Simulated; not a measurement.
# AlGaHCl (singlet): geometry optimisation

Aim: relax a generated start of AlGaHCl (singlet) and see which bonds hold.

Method: RKS PBE0/def2-TZVP; program: unnamed code, Gaussian basis.

### 1 Where the work starts

4 atoms, charge 0, spin multiplicity 1.

Atoms are counted from 1 here; the program's logs count them from 0.

Bond lengths: Cl1–Al2 2.040 Å, Al2–Ga3 2.649 Å. Angles: Cl1–Al2–Ga3 162.0°.

The start was built by rule and, where that kept it together, relaxed with GFN2-xTB. Sticks and bond lists go by distance. No spin-orbit coupling is included. 

### 2 The run

File in.yaml:

```yaml
crystal:
  periodic: [false, false, false]
  atoms:
    - {symbol: Cl, position_ang: [-2.407595, -0.545964, -0.001960]}
    - {symbol: Al, position_ang: [-0.373170, -0.697030, -0.001481]}
    - {symbol: Ga, position_ang: [2.199373, -0.066976, 0.000601]}
    - {symbol: H, position_ang: [0.581392, 1.309969, 0.002840]}
basis:
  gaussian: {orbitals: def2-TZVP}
hamiltonian: {xc: pbe0}
relax: {f_tol: 0.004, max_steps: 80}
```

Launch:

```
> dft run in.yaml --threads 1 --pin off --events-out ev --progress --plain --max-ram 2176MiB
```

The program printed:

```text
Functional definition: PBE0
  name "PBE0"
  cite "Adamo & Barone, J. Chem. Phys. 110, 6158 (1999) doi:10.1063/1.478522"
  cite "Perdew, Burke & Ernzerhof, Phys. Rev. Lett. 77, 3865 (1996) doi:10.1103/PhysRevLett.77.3865"
  parent pbe
  parameter a = 0.25
  parameter kappa = 0.804
  parameter beta = 0.06672455060314922
  exchange = (1 - a)*pbe_x(kappa = kappa, mu = beta*pi^2/3) + a*exact_x
  correlation = pbe_c(beta = beta)
1004 factors; their error is unknown
mean field evaluation 1: about -71499.4029 eV, gradient 2.2e1 eV
mean field evaluation 2: about -71499.0871 eV, gradient 2.8e1 eV
mean field evaluation 4: about -71500.6323 eV, gradient 1.2e0 eV
mean field evaluation 8: about -71500.8738 eV, gradient 3.6e-2 eV
mean field -71500.87385462 eV, -2627.6086491243 hartree, gradient 2.4e-5 eV, S^2 0.000000; 0 other end points of the search recorded, 0 dependent functions left out
the calculation of the forces begins
reference -71500.87388061 eV, -2627.6086500796 hartree; 31, 31 occupied and 97, 97 virtual orbitals, 1004 factors
relax step   1: F+E_penalty+E_count = -71500.87385462 eV  Δ(F+E_penalty+E_count) = +0.000e0 eV  max|allowed force component| = 1.481e0 eV/Å  Δτ_max = 0.0000 Å  (26 SCF iters, accepted)
these checks for a lower state are left out or cut short: starts, cluster_reference, orbital_swaps, neighbouring_geometries, increment
1004 factors; their error is unknown
mean field evaluation 16: about -71500.8059 eV, gradient 5.4e0 eV
mean field -71501.14531960 eV, -2627.6186252783 hartree, gradient 1.8e-5 eV, S^2 0.000000; 0 other end points of the search recorded, 0 dependent functions left out
the calculation of the forces begins
reference -71501.14534547 eV, -2627.6186262292 hartree; 31, 31 occupied and 97, 97 virtual orbitals, 1004 factors
relax step   2: F+E_penalty+E_count = -71501.14531960 eV  Δ(F+E_penalty+E_count) = -2.715e-1 eV  max|allowed force component| = 3.018e-1 eV/Å  Δτ_max = 0.1949 Å  (30 SCF iters, accepted)
these checks for a lower state are left out or cut short: starts, cluster_reference, orbital_swaps, neighbouring_geometries, increment
1004 factors; their error is unknown
mean field -71501.17628426 eV, -2627.6197632085 hartree, gradient 8.5e-5 eV, S^2 0.000000; 0 other end points of the search recorded, 0 dependent functions left out
the calculation of the forces begins
reference -71501.17630991 eV, -2627.6197641513 hartree; 31, 31 occupied and 97, 97 virtual orbitals, 1004 factors
relax step   3: F+E_penalty+E_count = -71501.17628426 eV  Δ(F+E_penalty+E_count) = -3.096e-2 eV  max|allowed force component| = 1.176e-1 eV/Å  Δτ_max = 0.0876 Å  (27 SCF iters, accepted)
these checks for a lower state are left out or cut short: starts, cluster_reference, orbital_swaps, neighbouring_geometries, increment
1004 factors; their error is unknown
mean field evaluation 32: about -71501.1893 eV, gradient 2.1e-4 eV
mean field -71501.18930833 eV, -2627.6202418345 hartree, gradient 1.1e-5 eV, S^2 0.000000; 0 other end points of the search recorded, 0 dependent functions left out
the calculation of the forces begins
reference -71501.18933381 eV, -2627.6202427707 hartree; 31, 31 occupied and 97, 97 virtual orbitals, 1004 factors
relax step   4: F+E_penalty+E_count = -71501.18930833 eV  Δ(F+E_penalty+E_count) = -1.302e-2 eV  max|allowed force component| = 2.732e-1 eV/Å  Δτ_max = 0.1266 Å  (30 SCF iters, accepted)
these checks for a lower state are left out or cut short: starts, cluster_reference, orbital_swaps, neighbouring_geometries, increment
1004 factors; their error is unknown
mean field -71501.19206169 eV, -2627.6203430185 hartree, gradient 6.0e-5 eV, S^2 0.000000; 0 other end points of the search recorded, 0 dependent functions left out
the calculation of the forces begins
reference -71501.19208718 eV, -2627.6203439552 hartree; 31, 31 occupied and 97, 97 virtual orbitals, 1004 factors
relax step   5: F+E_penalty+E_count = -71501.19206169 eV  Δ(F+E_penalty+E_count) = -2.753e-3 eV  max|allowed force component| = 1.042e-1 eV/Å  Δτ_max = 0.0290 Å  (27 SCF iters, accepted)
these checks for a lower state are left out or cut short: starts, cluster_reference, orbital_swaps, neighbouring_geometries, increment
1004 factors; their error is unknown
mean field -71501.19302072 eV, -2627.6203782621 hartree, gradient 5.6e-5 eV, S^2 0.000000; 0 other end points of the search recorded, 0 dependent functions left out
the calculation of the forces begins
reference -71501.19304618 eV, -2627.6203791976 hartree; 31, 31 occupied and 97, 97 virtual orbitals, 1004 factors
relax step   6: F+E_penalty+E_count = -71501.19302072 eV  Δ(F+E_penalty+E_count) = -9.590e-4 eV  max|allowed force component| = 1.924e-2 eV/Å  Δτ_max = 0.0122 Å  (28 SCF iters, accepted)
these checks for a lower state are left out or cut short: starts, cluster_reference, orbital_swaps, neighbouring_geometries, increment
1004 factors; their error is unknown
mean field -71501.19308618 eV, -2627.6203806679 hartree, gradient 2.2e-5 eV, S^2 0.000000; 0 other end points of the search recorded, 0 dependent functions left out
the calculation of the forces begins
reference -71501.19311164 eV, -2627.6203816033 hartree; 31, 31 occupied and 97, 97 virtual orbitals, 1004 factors
relax step   7: F+E_penalty+E_count = -71501.19308618 eV  Δ(F+E_penalty+E_count) = -6.547e-5 eV  max|allowed force component| = 6.651e-3 eV/Å  Δτ_max = 0.0022 Å  (23 SCF iters, accepted)
these checks for a lower state are left out or cut short: starts, cluster_reference, orbital_swaps, neighbouring_geometries, increment
1004 factors; their error is unknown
mean field -71501.19310587 eV, -2627.6203813913 hartree, gradient 2.2e-5 eV, S^2 0.000000; 0 other end points of the search recorded, 0 dependent functions left out
the calculation of the forces begins
reference -71501.19313133 eV, -2627.6203823268 hartree; 31, 31 occupied and 97, 97 virtual orbitals, 1004 factors
relax step   8: F+E_penalty+E_count = -71501.19310587 eV  Δ(F+E_penalty+E_count) = -1.968e-5 eV  max|allowed force component| = 4.516e-4 eV/Å  Δτ_max = 0.0028 Å  (24 SCF iters, accepted)
1004 factors; their error is unknown
mean field evaluation 64: about -71500.9523 eV, gradient 6.8e-2 eV
mean field -71501.19310587 eV, -2627.6203813913 hartree, gradient 2.2e-5 eV, S^2 0.000000; 1 other end points of the search recorded, 0 dependent functions left out
the calculation of the forces begins
reference -71501.19313133 eV, -2627.6203823268 hartree; 31, 31 occupied and 97, 97 virtual orbitals, 1004 factors
Total energy: -71501.19313133 eV, -2627.6203823268 hartree
Atom 0 at    -2.395417    -0.373683    -0.001590 Å, force    -0.000041     0.000125     0.000001 eV/Å
Atom 1 at    -0.299771    -0.748363    -0.001579 Å, force    -0.000116    -0.000452    -0.000002 eV/Å
Atom 2 at     2.191255     0.152137     0.001065 Å, force     0.000126     0.000090     0.000001 eV/Å
Atom 3 at     0.503933     0.969908     0.002104 Å, force     0.000031     0.000236    -0.000000 eV/Å
Dipole moment:     0.474226     0.032571     0.000234 e Å
```

Run time: 44 s. Hardware: 1 thread of Arm Neoverse V2, shared host; peak memory 0.28 GiB.

The steps of the relaxation:

```
step  energy from step 1 (eV)  largest force component (eV/Å)
   1                   0.0000                          1.4808
   2                  -0.2715                          0.3018
   3                  -0.3024                          0.1176
   4                  -0.3155                          0.2732
   5                  -0.3182                          0.1042
   6                  -0.3192                          0.0192
   7                  -0.3192                          0.0067
   8                  -0.3193                          0.0005
```

Close pairs (by a distance rule), those that changed most:

```
   bond  before (Å)  after (Å)  change (Å)
 Al2–H4       2.222      1.897      -0.325
 Ga3–H4       2.125      1.875      -0.250
Cl1–Al2       2.040      2.129      +0.089
Al2–Ga3       2.649      2.649      +0.000
```

Mulliken charges at the end point, from the report:

```
atom  value (e)
 Cl1      -0.27
 Al2       0.21
 Ga3       0.16
  H4      -0.10
```

At the end: Bond lengths: Cl1–Al2 2.129 Å, Al2–Ga3 2.649 Å, Al2–H4 1.897 Å, Ga3–H4 1.875 Å. Angles: Cl1–Al2–Ga3 150.0°, Cl1–Al2–H4 104.9°, Ga3–Al2–H4 45.1°, Al2–Ga3–H4 45.7°, Al2–H4–Ga3 89.2°.

### 3 What came out

```
                  quantity           value
                     steps               8
             energy gained        0.319 eV
shift from the start (rms)         0.228 Å
              total energy  -71501.1931 eV
             dipole moment          2.28 D
```

By distance, Al2–H4, Ga3–H4 formed. Al2–H4 went from 2.222 to 1.897 Å. No vibrations were run, so this is a stationary point, not a proven minimum, and this spin need not be the ground state's.
